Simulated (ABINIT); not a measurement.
# Si2Ru (Fm-3m) in ABINIT: notebook, part 2 of 2

ABINIT 10.8.3 (patched build).

**5. Single point, PBE**

Contents of run.abi:

```
# Pseudopotentials
pp_dirpath "./"
pseudos "Ru.GGA_PBE-JTH.xml, Si.GGA_PBE-JTH.xml"

# Structure
acell 4.0181965095 4.0181965095 4.0181965095 Angstrom
rprim
     0.0000000000     0.7071067812     0.7071067812
     0.7071067812     0.0000000000     0.7071067812
     0.7071067812     0.7071067812     0.0000000000
ntypat 2
znucl 44 14
natom 3
typat 1 2 2
xred
     0.0000000000     0.0000000000     0.0000000000
     0.7500000000     0.7500000000     0.7500000000
     0.2500000000     0.2500000000     0.2500000000

# Plane-wave basis
ecut 13.0
pawecutdg 26.0
pawxcdev 0

# k points
kptopt 1
ngkpt 6 6 6
nshiftk 1
shiftk 0.0 0.0 0.0

# Exchange and correlation
ixc 11

# Bands and occupations
nband 16
occopt 3
tsmear 0.05 eV

# SCF cycle
nstep 100
tolvrs 1.0e-9

# Output
iomode 3
prtwf 0
prteig 0
prtebands 0
prtden 1
prtvha 1
prtvclmb 1
prtpot 1
```

Potentials or basis: JTH PAW PBE v2.0.

Command:

```
abinit run.abi > log 2>&1
```

run.abo:

```text
.Version 10.8.3 of ABINIT
 Symmetries : space group Fm -3 m (#225); Bravais cF (face-center cubic)
================================================================================
 Values of the parameters that define the memory need of the present run
     intxc =       0    ionmov =       0      iscf =      17    lmnmax =      18
     lnmax =       6     mgfft =      27  mpssoang =       3    mqgrid =    3001
     natom =       3  nloc_mem =       2    nspden =       1   nspinor =       1
    nsppol =       1      nsym =      48    n1xccc =       1    ntypat =       2
    occopt =       3   xclevel =       2
       mpw =         702          nfft =       19683          nkpt =          16
 PAW method is used; the additional fine FFT grid is defined by:
   mgfftf=        36    nfftf =     46656
================================================================================
================================================================================

--------------------------------------------------------------------------------
------------- Echo of variables that govern the present computation ------------
--------------------------------------------------------------------------------
 -outvars: echo values of preprocessed input variables --------
            acell      7.5932909230E+00  7.5932909230E+00  7.5932909230E+00 Bohr
              amu      1.01070000E+02  2.80855000E+01
             ecut      1.30000000E+01 Hartree
              ixc          11
         kptrlatt        6    0    0      0    6    0      0    0    6
          kptrlen      4.55597455E+01
            natom           3
            nband          16
            ngfft          27      27      27
          ngfftdg          36      36      36
             nkpt          16
            nstep         100
             nsym          48
           ntypat           2
           occopt           3
        pawecutdg      2.60000000E+01 Hartree
         pawxcdev           0
        prtebands           0
           prteig           0
           prtpot           1
         prtvclmb           1
           prtvha           1
            prtwf           0
            rprim      0.0000000000E+00  7.0710678120E-01  7.0710678120E-01
                       7.0710678120E-01  0.0000000000E+00  7.0710678120E-01
                       7.0710678120E-01  7.0710678120E-01  0.0000000000E+00
          spgroup         225
[... 190 lines left out ...]
  -2.30624   -1.20706   -1.20706   -1.20706   -0.09387    0.16658    0.16658    0.16658
   0.26847    0.26847    0.29631    0.51050    0.51050    0.51065    0.51572    0.51572
      occupation numbers for kpt#   1
   2.00000    2.00000    2.00000    2.00000    2.00000    2.00000    2.00000    2.00000
   2.00000    2.00000    2.00000    0.00000    0.00000    0.00000    0.00000    0.00000
 prteigrs : prtvol=0 or 1, do not print more k-points.

--- !EnergyTerms
iteration_state     : {dtset: 1, }
comment             : Components of total free energy in Hartree
kinetic             :  1.48036505364531E+01
hartree             :  2.79550295183374E+01
xc                  : -8.75404937721649E+00
Ewald energy        : -7.26638846466244E+01
psp_core            :  3.22682842661457E+00
local_psp           : -7.83812327426100E+01
PAW spherical_terms :  1.01216372937165E+01
internal            : -1.03692020991329E+02
'-kT*entropy'       : -6.85196644098523E-04
total_energy        : -1.03692706187973E+02
total_energy_eV     : -2.82162227897197E+03
...

--- !EnergyTermsDC
iteration_state     : {dtset: 1, }
comment             : '"Double-counting" decomposition of free energy'
band_energy         : -8.76640908272253E+00
Ewald energy        : -7.26638846466244E+01
psp_core            :  3.22682842661457E+00
xc_dc               : -2.81071449118936E+01
PAW spherical_terms :  2.61858979487914E+00
internal            : -1.03692020419747E+02
'-kT*entropy'       : -6.85196644098523E-04
total_energy_dc     : -1.03692705616391E+02
total_energy_dc_eV  : -2.82162226341842E+03
...

--- !EnergyTermsWithPAWCore
iteration_state     : {dtset: 1, }
comment             : 'Components of total free energy, including PAW core contributions'
Total energy        : -5.11118866687556E+03
Total energy DC     : -5.11118866630398E+03
Total energy (eV)   : -1.39082528990432E+05
Total energy DC (eV): -1.39082528974878E+05
...

 Cartesian components of stress tensor (hartree/bohr^3)
  sigma(1 1)=  1.36522063E-05  sigma(3 2)=  0.00000000E+00
  sigma(2 2)=  1.36522063E-05  sigma(3 1)=  0.00000000E+00
  sigma(3 3)=  1.36522063E-05  sigma(2 1)=  0.00000000E+00

-Cartesian components of stress tensor (GPa)         [Pressure= -4.0166E-01 GPa]
- sigma(1 1)=  4.01661776E-01  sigma(3 2)=  0.00000000E+00
- sigma(2 2)=  4.01661776E-01  sigma(3 1)=  0.00000000E+00
- sigma(3 3)=  4.01661776E-01  sigma(2 1)=  0.00000000E+00

== END DATASET(S) ==============================================================
================================================================================

 -outvars: echo values of variables after computation  --------
            acell      7.5932909230E+00  7.5932909230E+00  7.5932909230E+00 Bohr
           etotal     -1.0369270562E+02
            fcart      2.0895504069E-30  2.0895504069E-30 -2.0895504069E-30
                      -4.1791008139E-30  2.0895504069E-30 -2.0895504069E-30
                       2.0895504069E-30 -4.1791008139E-30  4.1791008139E-30
            rprim      0.0000000000E+00  7.0710678120E-01  7.0710678120E-01
                       7.0710678120E-01  0.0000000000E+00  7.0710678120E-01
                       7.0710678120E-01  7.0710678120E-01  0.0000000000E+00
           strten      1.3652206294E-05  1.3652206294E-05  1.3652206294E-05
                       0.0000000000E+00  0.0000000000E+00  0.0000000000E+00
           xangst      0.0000000000E+00  0.0000000000E+00  0.0000000000E+00
                       4.2619410001E+00  4.2619410001E+00  4.2619410001E+00
                       1.4206470000E+00  1.4206470000E+00  1.4206470000E+00
             xred      0.0000000000E+00  0.0000000000E+00  0.0000000000E+00
                       7.5000000000E-01  7.5000000000E-01  7.5000000000E-01
                       2.5000000000E-01  2.5000000000E-01  2.5000000000E-01
 Calculation completed.
```

What came out:

| Item | Value |
| --- | --- |
| Free energy | -2821.6223 eV |
| Pressure | -0.4 GPa |
| Band gap on the k mesh | none (metal or under the smearing width) |
| Valence electrons inside the program's atomic spheres | Ru 13.94; Si 1.46 |

**6. The runs side by side**

```tsv
task	level	potentials or basis	cell	cutoff (eV)	cell freedom (optcell)	optimiser (ionmov)	cutoff smearing ecutsm (Ha)	force stop (Ha/bohr)	fine-grid cutoff	gap on the mesh (eV)	pressure (GPa)
relaxation of cell and atoms	LDA	PseudoDojo NC SR LDA v0.4 stringent	relaxed	1197	2	2	0.5	2e-05	-	none	0.0
single point	LDA	PseudoDojo NC SR LDA v0.4 stringent	cell relaxed	1197	-	-	-	-	-	none	0.0
single point	PBE	PseudoDojo NC SR PBE v0.4 stringent	cell strained at random	1034	-	-	-	-	-	none	-0.3
single point	PBE	JTH PAW PBE v2.0	as given	354	-	-	-	-	707.496 eV	none	-0.4
```

Alike in all rows: no spin polarisation; k mesh 6 × 6 × 6; smearing fermi-dirac 0.05 eV.

Total energies depend on the potentials used, so only differences within one code and one set of settings carry meaning.
